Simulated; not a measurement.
# WC: response to strain

Aim: deform WC (equal xx and yy strain of +1 %) and compute stress, forces and field gradients with LAPW, PAW and all-electron datasets made for the crystal.

Method: DFT PBE, scalar-relativistic.

## Step 1: The starting structure

Symmetry: P-6m2, No. 187, hexagonal system. Conventional cell: a = 2.901 Å, b = 2.901 Å, c = 2.829 Å, α = 90.00°, β = 90.00°, γ = 120.00°. W (site symmetry -6m2) has 6 C at 2.19 Å as nearest neighbours. Around C (site symmetry -6m2) lie 6 W at 2.19 Å.

Structure file:

```
CELL_PARAMETERS angstrom
2.90050 0.00000 0.00000
-1.45025 2.51191 0.00000
0.00000 0.00000 2.82900
ATOMIC_POSITIONS crystal
W 0.00000 0.00000 0.00000
C 0.66667 0.33333 0.50000
```

Atoms are numbered in the order of the input: W1, C2.

## Step 2: The deformed structure

Space group P-6m2 before, P-6m2 after.

## Step 3: LAPW, all electrons

File input.yaml:

```yaml
crystal:
  lattice:
    - [2.9295064504, 0.0, 0.0]
    - [-1.4647532252, 2.5370270066, 0.0]
    - [0.0, 0.0, 2.829]
  atoms:
    - { symbol: W, position: [0.0, 0.0, 0.0] }
    - { symbol: C, position: [0.6666666667, 0.3333333333, 0.5] }
kpoints:
  mp_grid: { grid: [13, 13, 12] }
  band_path:
    path:
      - [0.0, 0.0, 0.0]
      - [0.5, 0.0, 0.0]
      - [0.3333333333, 0.3333333333, 0.0]
      - [0.0, 0.0, 0.0]
      - [0.0, 0.0, 0.5]
      - [0.5, 0.0, 0.5]
      - [0.3333333333, 0.3333333333, 0.5]
      - [0.0, 0.0, 0.5]
      - [0.5, 0.0, 0.5]
    npoints: 5
scf:
  occupations: { method: fermi_dirac, width: 0.05 }
hamiltonian:
  xc: pbe
  pseudopotentials: { kind: all_electron, lapw: { basis_error: 0.001 } }
output:
  forces: true
  stress: true
  eigenvalues: true
```

Started as:

```
> dft run input.yaml --threads 1 --pin off --max-ram 3072MiB --backend cpu --events-out ev --progress --plain --runs-dir out
```

The program printed, cut to the lines that bear on the results:

```text
LAPW: plane waves up to 9.336 Å⁻¹, error target 1.0e-3 eV per atom; small_component_spin mean_spin; C in spheres of 0.909 Å, 6 of its electrons in bands, Dirac shells []; W in spheres of 1.295 Å, 44 of its electrons in bands, Dirac shells []
[...]
Pseudopotentials: kind: all_electron
Pseudopotential: W, LAPW, valence charge 44, Koelling and Harmon's equation, gaussian nucleus
Pseudopotential: C, LAPW, valence charge 6, Koelling and Harmon's equation, gaussian nucleus
Functional definition: PBE
[...]
Crystal: 2 atoms, lattice volume = 21.026 Å³
Basis set: ecut = 332.1006715955226 eV, 291 PW (Γ), exchange–correlation at level 2
Bands: 30, of which v1, the nominal top of the filled ones, is band 25 counted from 1 (24 counted from 0)
Symmetry: 12 space group operations
Space group: P-6m2 (ITA 187), of the structure as read, at distance tolerance 2.8e-5 Å
k-points: 147 of 2028 (time reversal used)
[...]
SCF iter   1: F=—  HF=-440240.913875 eV  |F-HF|=—  |Δ(HF+E_count)|=         —  Δρ=1.25e-1  dr2=4.04e0  ethr=8.08e-3  ⟨swp⟩=2.0  Hψ=27307  notcnv=0
[...]
the basis was enlarged: its passes take 877.6 KiB over the memory plan, 1 of 1 planned eigensolver slots
[...]
SCF iter   8: F=-440239.374975 eV  HF=-440239.374975 eV  |F-HF|=2.33e-10  |Δ(HF+E_count)|=   9.95e-9  Δρ=4.51e-6  dr2=2.08e-9  ethr=3.13e-10  ⟨swp⟩=2.9  Hψ=13144  notcnv=0
[...]
NSCF: frozen V_eff on 41 k-points
SCF converged after 8 iterations
Free energy (F): -440239.374975 eV
[...]
E sigma→0 (E₀):  -440239.373647 eV
Entropy (-TS):   -0.002658 eV (-1.329 meV/atom)
Fermi energy:    25.301039 eV
[...]
--- Forces (eV/Å), atoms counted from 1 ---
  atom   1  W     -0.00000000     0.00000000     0.00000000
  atom   2  C      0.00000000     0.00000000     0.00000000
[...]
--- Stress (GPa, compression-positive) ---
       -1.168832      -0.000000       0.000000
       -0.000000      -1.168832       0.000000
        0.000000       0.000000       4.954336
  P = ⅓ Tr σ = 0.8722 GPa (8.722 kbar)
--- Band table (eV; the first three rows and the last of 147) ---
[...]
```

Run time: 41 s. Hardware: 1 thread of Intel Xeon Platinum 8488C (Sapphire Rapids), shared host; peak memory 0.49 GiB.

In short: pressure 0.87 GPa; no gap.

## Step 4: PAW with frozen cores

File input.yaml:

```yaml
crystal:
  lattice:
    - [2.9295064504, 0.0, 0.0]
    - [-1.4647532252, 2.5370270066, 0.0]
    - [0.0, 0.0, 2.829]
  atoms:
    - { symbol: W, position: [0.0, 0.0, 0.0] }
    - { symbol: C, position: [0.6666666667, 0.3333333333, 0.5] }
kpoints:
  mp_grid: { grid: [13, 13, 12] }
scf:
  occupations: { method: fermi_dirac, width: 0.05 }
hamiltonian:
  xc: pbe
  pseudopotentials: { kind: paw }
output:
  forces: true
  stress: true
  eigenvalues: true
  efg: { contact_densities: true }
```

Started as:

```
> dft run input.yaml --threads 1 --pin off --max-ram 3072MiB --backend cpu --events-out ev --progress --plain --runs-dir out
```

The program printed, cut to the lines that bear on the results:

```text
W: output.efg is read without spin–orbit coupling, which moves field gradients at and beside such atoms by some per cent and up to a factor of two; PAW files take it under magnetization.noncollinear and magnetization.spin_orbit
[...]
Pseudopotentials: kind: paw
Pseudopotential: W, paw, valence charge 14, recommended cutoff 420 eV (normal)
Pseudopotential: C, paw, valence charge 4, recommended cutoff 420 eV (normal)
[... 1 set-up line as earlier in the session ...]
[...]
Crystal: 2 atoms, lattice volume = 21.026 Å³
Basis set: ecut = 420 eV, 405 PW (Γ), exchange–correlation on 40×40×40 points (8 copies of the dense FFT grid, shifted against one another)
Bands: 13, of which v1, the nominal top of the filled ones, is band 9 counted from 1 (8 counted from 0)
[... 2 set-up lines as earlier in the session ...]
[...]
--- Forces (eV/Å), atoms counted from 1 ---
  atom   1  W      0.00000000     0.00000000     0.00000000
  atom   2  C      0.00000000     0.00000000     0.00000000
[...]
--- Stress (GPa, compression-positive) ---
       -1.273234       0.000000       0.000000
       -0.000000      -1.273234       0.000000
        0.000000       0.000000       4.838723
  P = ⅓ Tr σ = 0.7641 GPa (7.641 kbar)
--- PAW observables at the nuclei: V_zz in 10²¹ V/m², potentials from the cell's mean, atoms counted from 1 ---
  atom   1  W  V_zz =   -15.347511   η = 0.0000   by run symmetry: allowed
            electrostatic potential = -14817.832780 V   contact ρ = 8822023.572884 e/Å³
  atom   2  C  V_zz =    +0.039891   η = 0.0000   by run symmetry: allowed
            electrostatic potential = -431.520654 V   contact ρ = 868.182937 e/Å³
--- Band table (eV; the first three rows and the last of 147) ---
  k-point 0: bands = ["-53.6763", "-17.6694", "-17.6100", "-17.6100", "5.9298", "16.0532", "16.9201", "16.9201", "20.4652", "23.4758", "23.4758", "25.8639", "25.8639"]
[...]
```

Wall time 4.5 s (1 thread of Intel Xeon Platinum 8488C (Sapphire Rapids), shared host); peak memory 0.43 GiB.

In short: pressure 0.76 GPa; no gap; Vzz W1 -15.35 (η = 0.00), C2 0.04 (η = 0.00) (10²¹ V/m²).

## Step 5: All-electron PAW on datasets made for the crystal

Edit input.yaml of step 4 so:

```diff
@@ -14,3 +14,3 @@
   xc: pbe
-  pseudopotentials: { kind: paw }
+  pseudopotentials: { kind: all_electron, datasets: crystal }
 output:
```

Started as:

```
> dft run input.yaml --threads 1 --pin off --max-ram 3072MiB --backend cpu --events-out ev --progress --plain --runs-dir out
```

The program printed, cut to the lines that bear on the results:

```text
[...]
band count auto-derived: 15 (N_el = 18.0; filled up to band 9; 13 by the electrons, moments and atoms)
W: output.efg is read without spin–orbit coupling, which moves field gradients at and beside such atoms by some per cent and up to a factor of two; PAW files take it under magnetization.noncollinear and magnetization.spin_orbit
[...]
[... 1 set-up line as earlier in the session ...]
Pseudopotential: W, paw, valence charge 28, recommended cutoff 340 eV (normal), Koelling and Harmon's equation, gaussian nucleus
Pseudopotential: C, paw, valence charge 4, recommended cutoff 340 eV (normal), Koelling and Harmon's equation, gaussian nucleus
[... 1 set-up line as earlier in the session ...]
[...]
Crystal: 2 atoms, lattice volume = 21.026 Å³
Basis set: ecut = 340 eV, 315 PW (Γ), exchange–correlation on 36×36×36 points (8 copies of the dense FFT grid, shifted against one another)
[...]
  atom   1  W      0.00000000     0.00000000     0.00000000
  atom   2  C      0.00000000     0.00000000     0.00000000
[...]
--- Stress (GPa, compression-positive) ---
       -1.170838       0.000000       0.000000
        0.000000      -1.170838       0.000000
        0.000000       0.000000       4.949990
  P = ⅓ Tr σ = 0.8694 GPa (8.694 kbar)
  It holds what live shells' own plane waves past their cutoff add
--- PAW observables at the nuclei: V_zz in 10²¹ V/m², potentials from the cell's mean, atoms counted from 1 ---
  atom   1  W  V_zz =   -14.746544   η = 0.0000   by run symmetry: allowed
            electrostatic potential = -14817.732952 V   contact ρ = 8817685.324187 e/Å³
  atom   2  C  V_zz =    +0.017665   η = 0.0000   by run symmetry: allowed
            electrostatic potential = -431.556643 V   contact ρ = 868.330260 e/Å³
--- Band table (eV; the first three rows and the last of 147) ---
  k-point 0: bands = ["-48.6629", "-12.6621", "-12.6035", "-12.6035", "10.9442", "21.0685", "21.9363", "21.9363", "25.4797", "28.4937", "28.4937", "30.8767", "30.8767"]
[...]
```

It took 37 s on 1 thread of Intel Xeon Platinum 8488C (Sapphire Rapids), shared host; peak memory 0.92 GiB.

In short: pressure 0.87 GPa; no gap; Vzz W1 -14.75 (η = 0.00), C2 0.02 (η = 0.00) (10²¹ V/m²).

## Step 6: Stress and forces compared

Stress (GPa, compression positive):

```
          method     xx     yy    zz    yz    xz    xy
            LAPW  -1.17  -1.17  4.95  0.00  0.00  0.00
             PAW  -1.27  -1.27  4.84  0.00  0.00  0.00
crystal datasets  -1.17  -1.17  4.95  0.00  0.00  0.00
```

| method | pressure (GPa) | Vzz W1 (10²¹ V/m²) | Vzz C2 (10²¹ V/m²) | SCF cycles, all passes |
| --- | --- | --- | --- | --- |
| LAPW | 0.87 | – | – | 8 |
| PAW | 0.76 | -15.35 | 0.04 | 6 |
| crystal datasets | 0.87 | -14.75 | 0.02 | 10 |

## Step 7: Results

| quantity | value |
| --- | --- |
| pressure | LAPW 0.87, PAW 0.76, crystal datasets 0.87 GPa |
| largest shear or deviatoric stress (LAPW) | 4.08 GPa |

**Reading.** The largest part of the stress beyond the pressure is 4.08 GPa in size, in the zz component; the atoms are carried along and not relaxed. No run of the undeformed cell stands beside it, so the pressure holds what the given cell had before the change. PAW: stress within 0.12 GPa of LAPW. Crystal datasets: stress within 0.01 GPa of LAPW. Spin-orbit coupling is left out, though the cell holds W; in elements this heavy it can shift bands and gaps by tenths of an eV.
